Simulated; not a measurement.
# PbO2 (PbO2): a point defect seen from the nuclei (Zr on a Pb site), part 3 of 4

How do the nuclei near a point defect see it? The defect is Zr on a Pb site in PbO2 (PbO2) (cell charge 0), first unrelaxed. The cell is a supercell built from a structure deposited in the COD (listed for 16.0 GPa). Planned: a single point, then a relaxation, then r2SCAN, then a check of total_charge.

DFT, PBE, plane-wave PAW, default files, scalar-relativistic, as far as a step names no other. Earlier steps stand in the parts before.

## 4. R2SCAN at the relaxed positions

File input.yaml:

```yaml
crystal:
  lattice:
    - [0.0, 5.14, 5.14]
    - [5.14, 0.0, 5.14]
    - [5.14, 5.14, 0.0]
  atoms:
    - { symbol: Zr, position: [0.0, 0.0, 0.0] }
    - { symbol: Pb, position: [0.0, 0.0, 0.5] }
    - { symbol: Pb, position: [0.0, 0.5, 0.0] }
    - { symbol: Pb, position: [0.0, 0.5, 0.5] }
    - { symbol: Pb, position: [0.5, 0.0, 0.0] }
    - { symbol: Pb, position: [0.5, 0.0, 0.5] }
    - { symbol: Pb, position: [0.5, 0.5, 0.0] }
    - { symbol: Pb, position: [0.5, 0.5, 0.5] }
    - { symbol: O, position: [0.1221648712, 0.1221648712, 0.1221648712] }
    - { symbol: O, position: [0.1221648712, 0.1221648712, 0.6335053865] }
    - { symbol: O, position: [0.1221648712, 0.6335053865, 0.1221648712] }
    - { symbol: O, position: [0.1225593127, 0.6258135624, 0.6258135624] }
    - { symbol: O, position: [0.6335053865, 0.1221648712, 0.1221648712] }
    - { symbol: O, position: [0.6258135624, 0.1225593127, 0.6258135624] }
    - { symbol: O, position: [0.6258135624, 0.6258135624, 0.1225593127] }
    - { symbol: O, position: [0.6258135624, 0.6258135624, 0.6258135624] }
    - { symbol: O, position: [0.3741864376, 0.3741864376, 0.3741864376] }
    - { symbol: O, position: [0.3741864376, 0.3741864376, 0.8774406873] }
    - { symbol: O, position: [0.3741864376, 0.8774406873, 0.3741864376] }
    - { symbol: O, position: [0.3664946135, 0.8778351288, 0.8778351288] }
    - { symbol: O, position: [0.8774406873, 0.3741864376, 0.3741864376] }
    - { symbol: O, position: [0.8778351288, 0.3664946135, 0.8778351288] }
    - { symbol: O, position: [0.8778351288, 0.8778351288, 0.3664946135] }
    - { symbol: O, position: [0.8778351288, 0.8778351288, 0.8778351288] }
kpoints:
  mp_grid: { grid: [3, 3, 3] }
scf:
  occupations: { method: fermi_dirac, width: 0.01 }
hamiltonian:
  xc: r2scan
  pseudopotentials: { kind: paw }
output:
  forces: true
  stress: true
  populations: true
  efg:
    quadrupole_moments_barn: { Zr: -0.176, O: -0.02558 }
    contact_densities: true
  write_density: true
  write_potential: true
  elf: true
  volumetric_format: npy
```

Run with:

```sh
$ dft run input.yaml --threads 1 --pin off --max-ram 2560MiB --backend cpu --events-out ev --progress --plain --runs-dir out
```

What it wrote:

```text
Warning: RAYON_NUM_THREADS=1 ignored (pool sized by the plan → 1); use --threads N
Zr, Pb: output.efg is read without spin–orbit coupling, which moves field gradients at and beside such atoms by some per cent and up to a factor of two; PAW files take it under magnetization.noncollinear and magnetization.spin_orbit
Engine: dft, aarch64-unknown-linux-gnu
Pseudopotentials: kind: paw
Pseudopotential: Zr, paw, valence charge 12, recommended cutoff 500 eV (meta_gga), Zr.paw
Pseudopotential: Pb, paw, valence charge 14, recommended cutoff 500 eV (meta_gga), Pb.paw
Pseudopotential: O, paw, valence charge 6, recommended cutoff 500 eV (meta_gga), O.paw
Functional definition: r2SCAN
  parameter k0 = 0.174
  parameter k1 = 0.065
  parameter a1 = 4.9479
  exchange = r2scan_x(k0 = k0, k1 = k1, a1 = a1)
  correlation = r2scan_c
Crystal: 24 atoms, lattice volume = 271.593 Å³
Basis set: ecut = 500 eV, 6855 PW (Γ), exchange–correlation on 216×216×216 points (64 copies of the dense FFT grid, shifted against one another)
Bands: 127, of which v1, the nominal top of the filled ones, is band 103 counted from 1 (102 counted from 0)
Symmetry: 48 space group operations
Space group: Fm-3m (ITA 225), of the structure as read, at distance tolerance 6.5e-5 Å
k-points: 4 of 27
Non-local potential: Zr, projectors of the file, l = 0: 3, l = 1: 2, l = 2: 2, l = 3: 2
Non-local potential: Pb, projectors of the file, l = 0: 2, l = 1: 2, l = 2: 2, l = 3: 2
Non-local potential: O, projectors of the file, l = 0: 2, l = 1: 2, l = 2: 1
PAW form: soft (Blöchl's): semilocal exchange-correlation on the pseudo side does not see the compensation charge
PAW frozen core: Zr, regenerated for the run's functional (the file was generated under x = pbe(κ = 0.804, μ = 0.2195149727645171), c = pbe(β = 0.06672455060314922))
PAW frozen core: Pb, regenerated for the run's functional (the file was generated under x = pbe(κ = 0.804, μ = 0.2195149727645171), c = pbe(β = 0.06672455060314922))
PAW frozen core: O, regenerated for the run's functional (the file was generated under x = pbe(κ = 0.804, μ = 0.2195149727645171), c = pbe(β = 0.06672455060314922))
PAW one-centre angular grid: Zr, 590 points (default); XC on 160 Gauss nodes
PAW one-centre angular grid: Pb, 590 points (default); XC on 160 Gauss nodes
PAW one-centre angular grid: O, 302 points (default); XC on 160 Gauss nodes
Initial density: superposition of atomic densities (neutral atoms: chi_scale 0, normalization atom), corrected by the library's trained network
Initial wavefunctions: pseudopotential atomic-orbital guess
Functional: x = r2scan, c = r2scan; τ floored in thin density (d = 2e-4 eV/Å³)
SCF iter   1: F=—  HF=-96723.387239 eV  |F-HF|=—  |Δ(HF+E_count)|=         —  Δρ=1.46e-2  dr2=5.57e-1  dr2_τ=1.11e0  ethr=1.77e-3  ⟨swp⟩=6.5  Hψ=2367  notcnv=0  defer=31
preconditioner: auto → LDOS  [insulator: Δε(μ)=1.509 eV  Ē_g=17.612 eV  σ=0.010 eV  W_gap=0.83  n_scr=64 (ndim 8)  ℏωp=32.2 eV  f_vac=0.040  D(μ)=6.17/eV (n_scr^D=50)  ε∞_Penn≈4.3  β→1.0]
SCF iter   2: F=—  HF=-96724.048177 eV  |F-HF|=—  |Δ(HF+E_count)|=   6.61e-1  Δρ=1.33e-2  dr2=6.34e-1  dr2_τ=6.62e-2  ethr=2.71e-4  ⟨swp⟩=3.8  Hψ=1083  notcnv=0  defer=62
SCF iter   3: F=—  HF=-96723.885731 eV  |F-HF|=—  |Δ(HF+E_count)|=   1.62e-1  Δρ=2.79e-3  dr2=4.39e-2  dr2_τ=3.49e-3  ethr=2.71e-4  ⟨swp⟩=4.0  Hψ=928  notcnv=0  defer=62
SCF iter   4: F=—  HF=-96723.872499 eV  |F-HF|=—  |Δ(HF+E_count)|=   1.32e-2  Δρ=8.19e-4  dr2=1.78e-3  dr2_τ=1.42e-4  ethr=2.13e-5  ⟨swp⟩=4.0  Hψ=1026  notcnv=0  defer=62
SCF iter   5: F=—  HF=-96723.871976 eV  |F-HF|=—  |Δ(HF+E_count)|=   5.23e-4  Δρ=1.68e-4  dr2=8.37e-5  dr2_τ=5.56e-6  ethr=8.63e-7  ⟨swp⟩=2.2  Hψ=897  notcnv=0  defer=62
SCF iter   6: F=—  HF=-96723.871858 eV  |F-HF|=—  |Δ(HF+E_count)|=   1.18e-4  Δρ=4.86e-5  dr2=1.07e-5  dr2_τ=5.51e-7  ethr=4.06e-8  ⟨swp⟩=2.2  Hψ=908  notcnv=0  defer=62
SCF iter   7: F=—  HF=-96723.871857 eV  |F-HF|=—  |Δ(HF+E_count)|=   1.29e-6  Δρ=1.89e-5  dr2=1.72e-6  dr2_τ=4.39e-8  ethr=5.19e-9  ⟨swp⟩=3.0  Hψ=784  notcnv=0  defer=62
SCF iter   8: F=—  HF=-96723.871857 eV  |F-HF|=—  |Δ(HF+E_count)|=   3.50e-7  Δρ=6.73e-6  dr2=1.56e-7  dr2_τ=1.31e-8  ethr=8.35e-10  ⟨swp⟩=2.5  Hψ=628  notcnv=0  defer=62
SCF iter   9: F=-96723.871857 eV  HF=-96723.871857 eV  |F-HF|=1.44e-8  |Δ(HF+E_count)|=   1.20e-8  Δρ=2.41e-6  dr2=2.16e-8  dr2_τ=1.58e-9  ethr=4.85e-11  ⟨swp⟩=20.2  Hψ=5073  notcnv=0
SCF 1 converged in 9 iterations: F = -96723.871857 eV  dr2 = 2.16e-8
SCF converged after 9 iterations
Free energy (F): -96723.871857 eV
Harris-Foulkes:  -96723.871857 eV  (|F-HF|=1.44e-8)
Internal energy: -96723.869854 eV  (E = F + TS)
E sigma→0 (E₀):  -96723.870855 eV
Entropy (-TS):   -0.002002 eV (-0.083 meV/atom)
Fermi energy:    11.995882 eV
--- Per-component energies (eV) ---
  E_band       = 165.570400
  E_kinetic    = 5245.397055
  E_local      = -10727.196107  (includes V_loc(G=0)·N_el)
  E_nonlocal   = 3345.760663
  E_hartree    = 4122.906167
  E_xc         = -2760.132085
  E_vxc        = -2876.934982  (∫ρ·V_xc dr)
  E_paw        = -78682.198876  (= ΣΔE_a)
  E_vpaw       = -3253.678140  (= ΣTr[D̂ρ^β])
  E_aug_tail   = 0.017256  (compensation charges beyond the density's cutoff)
  E_vtau       = 186.391011  (kinetic-family band-sum trace: ∫τ·v_τ [+ j·A + Jᵃ·Aᵃ] dr)
  E_ewald      = -17274.506647
  E_core_change = 6.082721  (= ΣΔE_core)
  E_smearing   = -0.002002  (= −TS)
  E_closure    = 0.000000  (closes the sum)
  Σ components = -96723.871857   (vs F -96723.871857, Δ=0.00e0)
--- Forces (eV/Å), atoms counted from 1 ---
  atom   1  Zr     0.00000000    -0.00000000    -0.00000000
  atom   2  Pb     0.00000000    -0.00000000    -0.00000000
  atom   3  Pb    -0.00000000     0.00000000    -0.00000000
  atom   4  Pb    -0.00000000    -0.00000000    -0.00000000
  atom   5  Pb    -0.00000000     0.00000000     0.00000000
  atom   6  Pb     0.00000000     0.00000000     0.00000000
  atom   7  Pb     0.00000000    -0.00000000     0.00000000
  atom   8  Pb    -0.00000000     0.00000000    -0.00000000
  atom   9  O      0.10539940     0.10539940     0.10539940
  atom  10  O     -0.10539940    -0.10539940     0.10539940
  atom  11  O     -0.10539940     0.10539940    -0.10539940
  atom  12  O     -0.03205121     0.03205121     0.03205121
  atom  13  O      0.10539940    -0.10539940    -0.10539940
  atom  14  O      0.03205121    -0.03205121     0.03205121
  atom  15  O      0.03205121     0.03205121    -0.03205121
  atom  16  O     -0.03205121    -0.03205121    -0.03205121
  atom  17  O      0.03205121     0.03205121     0.03205121
  atom  18  O     -0.03205121    -0.03205121     0.03205121
  atom  19  O     -0.03205121     0.03205121    -0.03205121
  atom  20  O     -0.10539940     0.10539940     0.10539940
  atom  21  O      0.03205121    -0.03205121    -0.03205121
  atom  22  O      0.10539940    -0.10539940     0.10539940
  atom  23  O      0.10539940     0.10539940    -0.10539940
  atom  24  O     -0.10539940    -0.10539940    -0.10539940
  max |Σ_I F_I| component: 8.33e-17 eV/Å
--- Stress (GPa, compression-positive) ---
       18.549350      -0.000000       0.000000
        0.000000      18.549350       0.000000
       -0.000000       0.000000      18.549350
  P = ⅓ Tr σ = 18.5493 GPa (185.493 kbar)
--- PAW observables at the nuclei: V_zz in 10²¹ V/m², potentials from the cell's mean, atoms counted from 1 ---
  atom   1  Zr V_zz =    -0.000000   η = 0.0000   by run symmetry: forbidden   C_q = +0.0000 MHz
            electrostatic potential = -5928.802159 V   contact ρ = 490169.226852 e/Å³
  atom   2  Pb V_zz =    +1.663904   η = 0.8086   by run symmetry: allowed
            electrostatic potential = -17484.873265 V   contact ρ = 16524180.773418 e/Å³
  atom   3  Pb V_zz =    +1.663904   η = 0.8086   by run symmetry: allowed
            electrostatic potential = -17484.873265 V   contact ρ = 16524180.773418 e/Å³
  atom   4  Pb V_zz =    +1.663904   η = 0.8086   by run symmetry: allowed
            electrostatic potential = -17484.873265 V   contact ρ = 16524180.773418 e/Å³
  atom   5  Pb V_zz =    +1.663904   η = 0.8086   by run symmetry: allowed
            electrostatic potential = -17484.873265 V   contact ρ = 16524180.773418 e/Å³
  atom   6  Pb V_zz =    +1.663904   η = 0.8086   by run symmetry: allowed
            electrostatic potential = -17484.873265 V   contact ρ = 16524180.773418 e/Å³
  atom   7  Pb V_zz =    +1.663904   η = 0.8086   by run symmetry: allowed
            electrostatic potential = -17484.873265 V   contact ρ = 16524180.773418 e/Å³
  atom   8  Pb V_zz =    +0.000000   η = 0.0000   by run symmetry: forbidden
            electrostatic potential = -17484.702883 V   contact ρ = 16524210.036212 e/Å³
  atom   9  O  V_zz =    -2.324411   η = 0.0000   by run symmetry: allowed   C_q = +1.4377 MHz
            electrostatic potential = -631.800179 V   contact ρ = 2153.891688 e/Å³
  atom  10  O  V_zz =    -2.324411   η = 0.0000   by run symmetry: allowed   C_q = +1.4377 MHz
            electrostatic potential = -631.800179 V   contact ρ = 2153.891688 e/Å³
  atom  11  O  V_zz =    -2.324411   η = 0.0000   by run symmetry: allowed   C_q = +1.4377 MHz
            electrostatic potential = -631.800179 V   contact ρ = 2153.891688 e/Å³
  atom  12  O  V_zz =    +0.004020   η = 0.0000   by run symmetry: allowed   C_q = -0.0025 MHz
            electrostatic potential = -631.452957 V   contact ρ = 2154.783719 e/Å³
  atom  13  O  V_zz =    -2.324411   η = 0.0000   by run symmetry: allowed   C_q = +1.4377 MHz
            electrostatic potential = -631.800179 V   contact ρ = 2153.891688 e/Å³
  atom  14  O  V_zz =    +0.004020   η = 0.0000   by run symmetry: allowed   C_q = -0.0025 MHz
            electrostatic potential = -631.452957 V   contact ρ = 2154.783719 e/Å³
  atom  15  O  V_zz =    +0.004020   η = 0.0000   by run symmetry: allowed   C_q = -0.0025 MHz
            electrostatic potential = -631.452957 V   contact ρ = 2154.783719 e/Å³
  atom  16  O  V_zz =    +0.004020   η = 0.0000   by run symmetry: allowed   C_q = -0.0025 MHz
            electrostatic potential = -631.452957 V   contact ρ = 2154.783719 e/Å³
  atom  17  O  V_zz =    +0.004020   η = 0.0000   by run symmetry: allowed   C_q = -0.0025 MHz
            electrostatic potential = -631.452957 V   contact ρ = 2154.783719 e/Å³
  atom  18  O  V_zz =    +0.004020   η = 0.0000   by run symmetry: allowed   C_q = -0.0025 MHz
            electrostatic potential = -631.452957 V   contact ρ = 2154.783719 e/Å³
  atom  19  O  V_zz =    +0.004020   η = 0.0000   by run symmetry: allowed   C_q = -0.0025 MHz
            electrostatic potential = -631.452957 V   contact ρ = 2154.783719 e/Å³
  atom  20  O  V_zz =    -2.324411   η = 0.0000   by run symmetry: allowed   C_q = +1.4377 MHz
            electrostatic potential = -631.800179 V   contact ρ = 2153.891688 e/Å³
  atom  21  O  V_zz =    +0.004020   η = 0.0000   by run symmetry: allowed   C_q = -0.0025 MHz
            electrostatic potential = -631.452957 V   contact ρ = 2154.783719 e/Å³
  atom  22  O  V_zz =    -2.324411   η = 0.0000   by run symmetry: allowed   C_q = +1.4377 MHz
            electrostatic potential = -631.800179 V   contact ρ = 2153.891688 e/Å³
  atom  23  O  V_zz =    -2.324411   η = 0.0000   by run symmetry: allowed   C_q = +1.4377 MHz
            electrostatic potential = -631.800179 V   contact ρ = 2153.891688 e/Å³
  atom  24  O  V_zz =    -2.324411   η = 0.0000   by run symmetry: allowed   C_q = +1.4377 MHz
            electrostatic potential = -631.800179 V   contact ρ = 2153.891688 e/Å³
--- Band table (eV) ---
  k-point 0: bands = ["-37.3710", "-14.8986", "-14.8986", "-14.8986", "-8.7314", "-7.8927", "-7.8927", "-7.8927", "-7.6691", "-7.2725", "-7.2725", "-7.2725", "-7.0078", "-7.0078", "-7.0078", "-6.6184", "-6.1800", "-6.1800", "-6.1800", "-5.0629", "-4.5648", "-4.5648", "-4.5648", "-4.4559", "-4.4559", "-4.4143", "-4.4143", "-4.4143", "-4.3379", "-4.3022", "-4.3022", "-4.3022", "-4.2723", "-4.2723", "-4.1465", "-4.1465", "-4.1075", "-4.1075", "-4.1075", "-4.0830", "-4.0830", "-4.0830", "-4.0535", "-4.0535", "-4.0327", "-4.0327", "-4.0327", "-4.0084", "-3.0695", "-3.0695", "-3.0695", "-2.6102", "-2.1195", "-2.1195", "-2.1195", "2.8963", "2.8963", "3.5483", "5.1179", "5.1179", "5.1179", "6.4287", "6.4287", "6.4287", "6.7268", "6.7268", "6.7268", "7.6013", "7.9237", "8.0607", "8.0607", "8.0607", "8.4462", "8.4462", "8.4462", "8.5797", "8.5797", "8.6147", "8.6147", "8.6147", "9.1434", "9.1434", "9.1434", "9.7273", "9.7273", "9.8735", "9.8735", "9.8735", "10.2972", "10.2972", "10.2972", "10.6106", "10.6106", "10.6106", "11.4938", "11.4938", "11.4938", "11.5140", "11.5719", "11.5719", "11.6873", "11.7932", "11.7932", "11.7932", "13.9283", "13.9283", "14.9512", "15.8727", "15.8727", "15.8727", "17.8388", "17.8388", "19.8858", "19.8858", "19.8858", "19.9113", "20.0166", "20.0166", "20.0166", "20.2482", "20.2482", "20.2482", "20.9410", "20.9410", "20.9410", "21.6498", "22.4833"]
  k-point 1: bands = ["-37.3710", "-14.9031", "-14.8998", "-14.8998", "-8.4648", "-7.9475", "-7.7383", "-7.7383", "-7.5385", "-7.2823", "-7.2823", "-7.1863", "-7.1602", "-7.0775", "-7.0775", "-6.8507", "-6.4957", "-6.4957", "-6.3350", "-5.8803", "-4.5222", "-4.5222", "-4.4088", "-4.4088", "-4.3410", "-4.3410", "-4.3383", "-4.2937", "-4.2780", "-4.2780", "-4.2362", "-4.2003", "-4.2003", "-4.1718", "-4.1298", "-4.1298", "-4.1034", "-4.1034", "-4.0674", "-4.0674", "-4.0355", "-4.0262", "-3.9804", "-3.9210", "-3.9210", "-3.8449", "-3.8449", "-3.5986", "-3.1474", "-3.1474", "-2.9688", "-2.6575", "-2.4748", "-2.4748", "-2.3562", "3.3023", "3.3023", "3.6927", "4.3519", "4.3519", "5.3809", "6.6965", "6.7085", "6.7085", "6.8152", "6.8244", "6.9541", "6.9541", "7.4922", "7.4922", "7.6967", "7.7864", "8.0658", "8.0658", "8.1802", "8.5539", "8.5539", "8.9015", "9.0201", "9.0201", "9.1886", "9.6492", "9.6492", "9.8185", "9.8185", "9.8628", "10.2801", "10.3853", "10.3853", "10.5354", "10.5354", "10.7310", "10.7310", "10.7878", "11.0178", "11.0178", "11.0216", "11.3253", "11.3311", "11.3311", "11.4928", "11.4928", "11.5337", "13.4869", "14.4395", "14.4395", "14.9586", "15.3408", "15.5576", "15.5576", "17.5174", "17.5174", "18.6199", "19.6865", "19.8131", "19.8131", "19.9626", "20.2446", "20.2976", "20.2976", "20.4389", "20.4389", "21.2642", "21.3039", "21.3039", "22.6317", "22.7601"]
  k-point 2: bands = ["-37.3710", "-14.9029", "-14.9011", "-14.9011", "-8.3645", "-7.7599", "-7.7599", "-7.7075", "-7.5926", "-7.4022", "-7.2766", "-7.2766", "-7.0539", "-7.0539", "-7.0371", "-6.9014", "-6.6155", "-6.5144", "-6.5144", "-6.0852", "-4.4711", "-4.4711", "-4.3853", "-4.3570", "-4.3473", "-4.3045", "-4.3045", "-4.2756", "-4.2751", "-4.2518", "-4.2318", "-4.2318", "-4.2086", "-4.1470", "-4.1317", "-4.1317", "-4.1154", "-4.1082", "-4.0952", "-4.0695", "-4.0539", "-4.0493", "-3.8985", "-3.8634", "-3.8634", "-3.7495", "-3.7495", "-3.4570", "-3.1591", "-3.1591", "-2.8788", "-2.7007", "-2.6070", "-2.6070", "-2.4563", "2.9989", "3.2750", "4.2588", "4.6222", "4.6222", "4.6251", "6.0249", "6.3956", "6.5444", "7.0405", "7.0405", "7.1992", "7.5231", "7.5380", "7.5380", "7.9895", "7.9895", "8.1062", "8.2595", "8.2595", "8.4648", "8.6258", "8.6258", "8.6288", "8.8740", "9.1725", "9.1725", "9.4146", "9.5794", "9.5794", "9.6216", "10.2820", "10.3618", "10.3618", "10.4838", "10.6682", "10.8593", "10.8593", "11.0449", "11.0449", "11.0513", "11.2307", "11.3708", "11.3953", "11.4502", "11.4502", "11.6619", "11.9798", "13.4238", "14.1186", "14.9005", "15.0595", "15.4602", "15.4602", "15.5080", "17.0938", "17.4211", "18.8267", "18.8484", "19.0130", "19.7582", "19.7582", "20.3168", "20.3838", "20.3838", "21.3480", "21.3480", "21.4166", "21.6240", "22.0777", "22.0777", "22.1202"]
  k-point 3: bands = ["-37.3710", "-14.9032", "-14.9030", "-14.9011", "-8.1228", "-7.8620", "-7.8524", "-7.5410", "-7.5115", "-7.5085", "-7.3235", "-7.2914", "-7.1220", "-7.0373", "-6.8725", "-6.8530", "-6.8000", "-6.6208", "-6.5330", "-6.3875", "-4.4653", "-4.3847", "-4.3726", "-4.3515", "-4.3293", "-4.3169", "-4.3050", "-4.2506", "-4.2506", "-4.2368", "-4.2360", "-4.2128", "-4.1880", "-4.1780", "-4.1550", "-4.1369", "-4.1305", "-4.1142", "-4.1008", "-4.0838", "-4.0788", "-4.0640", "-4.0093", "-3.8110", "-3.7501", "-3.4120", "-3.3423", "-3.2833", "-3.2568", "-3.0464", "-3.0057", "-2.8231", "-2.8061", "-2.7765", "-2.6003", "3.3902", "3.4552", "3.7478", "4.0538", "4.6825", "5.4657", "5.8343", "6.3354", "6.6816", "6.7880", "6.9098", "6.9688", "7.4569", "7.4859", "7.5390", "7.8140", "7.9693", "8.0716", "8.1310", "8.2460", "8.5229", "8.5939", "8.6292", "8.8125", "8.9918", "9.3121", "9.4692", "9.5679", "9.6334", "9.8064", "10.0222", "10.1348", "10.1823", "10.4938", "10.5125", "10.5738", "10.5946", "10.8993", "10.9893", "11.0469", "11.0983", "11.1999", "11.2005", "11.3514", "11.4477", "11.5220", "11.5961", "11.6648", "14.1783", "14.6719", "14.7157", "14.8530", "15.1752", "15.3195", "15.5067", "17.0336", "17.2965", "18.6684", "18.6707", "19.1096", "19.6117", "19.9138", "20.0611", "20.1707", "20.9537", "21.1100", "21.2754", "21.6872", "21.8949", "22.1610", "22.3332", "22.6154"]
--- Löwdin populations: 24 sites ---
  site symbol       q [e]
     0     Zr     10.3647
     1     Pb     12.3245
     2     Pb     12.3245
     3     Pb     12.3245
     4     Pb     12.3245
     5     Pb     12.3245
     6     Pb     12.3245
     7     Pb     12.3354
     8      O      6.7609
     9      O      6.7609
    10      O      6.7609
    11      O      6.7571
    12      O      6.7609
    13      O      6.7571
    14      O      6.7571
    15      O      6.7571
    16      O      6.7571
    17      O      6.7571
    18      O      6.7571
    19      O      6.7609
    20      O      6.7571
    21      O      6.7609
    22      O      6.7609
    23      O      6.7609
  spilling = 0.005872 (of n_electrons = 206.000000)
```

It took 48 s on 1 thread of Arm Neoverse V1, shared host; peak memory 1.3 GiB.

The run ends with no gap over 0.1 eV on the mesh, largest force 0.183 eV/Å, pressure 18.5 GPa.

Against step 3 (V_zz in 10²¹ V/m²):

```
site          atoms  V_zz, PBE relaxed  V_zz, r2SCAN  η, PBE relaxed  η, r2SCAN
  Zr              1               0.00          0.00               –          –
  O9   9, 10, 11, …              -2.28         -2.32            0.00       0.00
 Pb2     2, 3, 4, …               1.87          1.66            0.66       0.81
 O12  12, 14, 15, …             -0.041         0.004            0.00       0.00
 Pb8              8               0.00          0.00               –          –
```

The sizes of the gradients above 0.15 moved by 11 % at Pb2 (1.87 to 1.66). The cutoff follows the datasets, from 420 to 500 eV.

(Continued in part 4 of 4.)
